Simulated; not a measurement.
# BaAs2Rh2: varying the input, part 2 of 2

Aim: change settings of a sound input for BaAs2Rh2 at random, sound and unsound, see how each run ends, and step back from each failure until it runs.

DFT PBE, scalar-relativistic, plane waves, PAW for the reference; the trials change it, as their inputs show.

These settings were drawn at random to show what each does; none of the numbers is a converged property of the crystal.

The input of step 2, to which the differences refer:

```yaml
crystal:
  lattice:
    - [-2.0306114045, 2.0306114045, 6.530150366]
    - [2.0306114045, -2.0306114045, 6.530150366]
    - [2.0306114045, 2.0306114045, -6.530150366]
  atoms:
    - { symbol: Ba, position: [0.0, 0.0, 0.0] }
    - { symbol: As, position: [0.35475917, 0.35475917, 0.0] }
    - { symbol: As, position: [0.64524083, 0.64524083, 0.0] }
    - { symbol: Rh, position: [0.75, 0.25, 0.5] }
    - { symbol: Rh, position: [0.25, 0.75, 0.5] }
basis:
  ecutwfc: 420
kpoints:
  mp_grid: { grid: [6, 6, 6] }
hamiltonian:
  xc: pbe
scf:
  occupations: { method: gaussian, width: 0.1 }
output:
  forces: true
  stress: true
  eigenvalues: true
```

## Step 7: Trial 4, with the k-points set back

File input.yaml:

```yaml
crystal:
  lattice:
    - [-2.0306114045, 2.0306114045, 6.530150366]
    - [2.0306114045, -2.0306114045, 6.530150366]
    - [2.0306114045, 2.0306114045, -6.530150366]
  atoms:
    - { symbol: Ba, position: [0.0, 0.0, 0.0] }
    - { symbol: As, position: [0.35475917, 0.35475917, 0.0] }
    - { symbol: As, position: [0.64524083, 0.64524083, 0.0] }
    - { symbol: Rh, position: [0.75, 0.25, 0.5] }
    - { symbol: Rh, position: [0.25, 0.75, 0.5] }
basis:
  ecutwfc: "26 Ry"
kpoints:
  mp_grid: { grid: [6, 6, 6] }
hamiltonian:
  xc: lda
scf:
  occupations: { method: gaussian, width: 0.1 }
  max_iter: 79
output:
  forces: true
  stress: true
  eigenvalues: true
```

The run is started by

```console
$ dft run input.yaml --threads 1 --pin off --max-ram 1331MiB --backend cpu --events-out ev --progress --plain --runs-dir out
```

The program printed (excerpt; [...] marks lines left out):

```text
Warning: basis.ecutwfc = 353.74802119784397 eV is below the records' recommended 420 eV, and the density's cutoff is lower with it unless basis.ecutrho_ratio is high enough to keep the records' density cutoff: compare with a run at a higher cutoff
Warning: RAYON_NUM_THREADS=1 ignored (pool sized by the plan → 1); use --threads N
[...]
Pseudopotentials: kind: paw
Pseudopotential: Ba, paw, valence charge 10, recommended cutoff 420 eV (normal), Ba.paw
Pseudopotential: As, paw, valence charge 15, recommended cutoff 420 eV (normal), As.paw
Pseudopotential: Rh, paw, valence charge 17, recommended cutoff 420 eV (normal), Rh.paw
Functional definition: SPW92
[...]
Crystal: 5 atoms, lattice volume = 107.705 Å³
Basis set: ecut = 353.74802119784397 eV, 1609 PW (Γ), FFT grids on a1+a3, a2+a3, a3
Bands: 45, of which v1, the nominal top of the filled ones, is band 37 counted from 1 (36 counted from 0)
Symmetry: 16 space group operations
Space group: I4/mmm (ITA 139), of the structure as read, at distance tolerance 4.8e-5 Å
k-points: 30 of 216
[...]
SCF iter   1: F=—  HF=-27888.394372 eV  |F-HF|=—  |Δ(HF+E_count)|=         —  Δρ=8.43e-3  dr2=9.08e-2  ethr=1.77e-3  ⟨swp⟩=8.2  Hψ=5586  notcnv=0  defer=3
[...]
SCF iter   8: F=-27888.378528 eV  HF=-27888.378528 eV  |F-HF|=2.18e-8  |Δ(HF+E_count)|=   2.26e-7  Δρ=3.43e-6  dr2=3.08e-8  ethr=1.35e-10  ⟨swp⟩=6.9  Hψ=5794  notcnv=0
[...]
SCF converged after 8 iterations
Free energy (F): -27888.378528 eV
[...]
E sigma→0 (E₀):  -27888.372928 eV
Entropy (-TS):   -0.011200 eV (-2.240 meV/atom)
Fermi energy:    13.571976 eV
[...]
--- Forces (eV/Å), atoms counted from 1 ---
  atom   1  Ba    -0.00000000     0.00000000     0.00000000
  atom   2  As     0.00000000     0.00000000    -0.17543355
  atom   3  As     0.00000000     0.00000000     0.17543355
  atom   4  Rh     0.00000000    -0.00000000     0.00000000
  atom   5  Rh    -0.00000000    -0.00000000     0.00000000
[...]
--- Stress (GPa, compression-positive) ---
       -6.059210      -0.000000       0.000000
       -0.000000      -6.059210       0.000000
        0.000000      -0.000000      -5.286942
  P = ⅓ Tr σ = -5.8018 GPa (-58.018 kbar)
--- Band table (eV; the first three rows and the last of 30) ---
[...]
```

It took 13 s on 1 thread of Arm Neoverse N1, shared host; peak memory 0.39 GiB.

The run converges in 8 SCF iterations on 30 irreducible k-points: pressure -5.80 GPa, largest force 0.175 eV/Å, no gap on the mesh. It warns that the cutoff lies under the recommended one.

## Step 8: Trial 5

input.yaml: that of step 2 with these lines changed.

```diff
@@ -12,3 +12,3 @@
 basis:
-  ecutwfc: 420
+  ecutwfc: 310
 kpoints:
```

The run is started by

```console
$ dft run input.yaml --threads 1 --pin off --max-ram 1331MiB --backend cpu --events-out ev --progress --plain --runs-dir out
```

The program printed (excerpt; [...] marks lines left out):

```text
Warning: basis.ecutwfc = 310 eV is below the records' recommended 420 eV, and the density's cutoff is lower with it unless basis.ecutrho_ratio is high enough to keep the records' density cutoff: compare with a run at a higher cutoff
Warning: RAYON_NUM_THREADS=1 ignored (pool sized by the plan → 1); use --threads N
[...]
Pseudopotentials: kind: paw
Pseudopotential: Ba, paw, valence charge 10, recommended cutoff 420 eV (normal), Ba.paw
Pseudopotential: As, paw, valence charge 15, recommended cutoff 420 eV (normal), As.paw
Pseudopotential: Rh, paw, valence charge 17, recommended cutoff 420 eV (normal), Rh.paw
Functional definition: PBE
[...]
Crystal: 5 atoms, lattice volume = 107.705 Å³
Basis set: ecut = 310 eV, 1339 PW (Γ), FFT grids on a1+a3, a2+a3, a3, exchange–correlation on 48×48×90 points (8 copies of the dense FFT grid, shifted against one another)
Bands: 45, of which v1, the nominal top of the filled ones, is band 37 counted from 1 (36 counted from 0)
Symmetry: 16 space group operations
Space group: I4/mmm (ITA 139), of the structure as read, at distance tolerance 4.8e-5 Å
k-points: 30 of 216
[...]
SCF iter   1: F=—  HF=-28471.391735 eV  |F-HF|=—  |Δ(HF+E_count)|=         —  Δρ=4.80e-3  dr2=1.16e-2  ethr=1.77e-3  ⟨swp⟩=7.7  Hψ=5394  notcnv=0  defer=6
[...]
SCF iter   8: F=-28471.391372 eV  HF=-28471.391372 eV  |F-HF|=5.08e-8  |Δ(HF+E_count)|=   2.50e-8  Δρ=4.43e-6  dr2=7.99e-8  ethr=1.35e-10  ⟨swp⟩=8.6  Hψ=5704  notcnv=0
[...]
SCF converged after 8 iterations
Free energy (F): -28471.391372 eV
[...]
E sigma→0 (E₀):  -28471.385517 eV
Entropy (-TS):   -0.011711 eV (-2.342 meV/atom)
Fermi energy:    13.909887 eV
[...]
--- Forces (eV/Å), atoms counted from 1 ---
  atom   1  Ba    -0.00000000     0.00000000    -0.00000000
  atom   2  As     0.00000000     0.00000000     0.41365823
  atom   3  As     0.00000000     0.00000000    -0.41365823
  atom   4  Rh     0.00000000     0.00000000     0.00000000
  atom   5  Rh     0.00000000     0.00000000     0.00000000
[...]
--- Stress (GPa, compression-positive) ---
        1.679567      -0.000000       0.000000
       -0.000000       1.679567       0.000000
        0.000000       0.000000       1.177811
  P = ⅓ Tr σ = 1.5123 GPa (15.123 kbar)
--- Band table (eV; the first three rows and the last of 30) ---
[...]
```

It took 11 s on 1 thread of Arm Neoverse N1, shared host; peak memory 0.38 GiB.

The run converges in 8 SCF iterations on 30 irreducible k-points: energy 63.8 meV per atom above the reference, pressure 1.51 GPa, largest force 0.414 eV/Å, no gap on the mesh. It warns that the cutoff lies under the recommended one.

## Step 9: Summary of the trials

This closing draws on all 2 parts.

| trial | keys drawn | first outcome | set back | last run, energy against the reference (per atom) | its CPU time |
| --- | --- | --- | --- | --- | --- |
| 1 | the structure, the SCF limits, the k-points, the mixing, the occupations, the density cutoff, the spin settings | converged | none | 1.70 meV | 10 s |
| 2 | the wavefunction cutoff, the functional | converged | none | n/a | 13 s |
| 3 | the wavefunction cutoff, the k-points, the density cutoff, the search for lower states, the task | converged | none | -64.1 meV | 8.1 s |
| 4 | the wavefunction cutoff, the k-points, the functional | refused | the k-points | n/a | 13 s |
| 5 | the wavefunction cutoff | converged | none | 63.8 meV | 11 s |

Of the 5 drawn inputs in this table 4 converged at once. Energies (at zero smearing) are compared only where functional, U, dispersion, potentials, charge, fields and number of atoms are the reference's. Their numbers show the effect of the settings and aren't properties of the material.
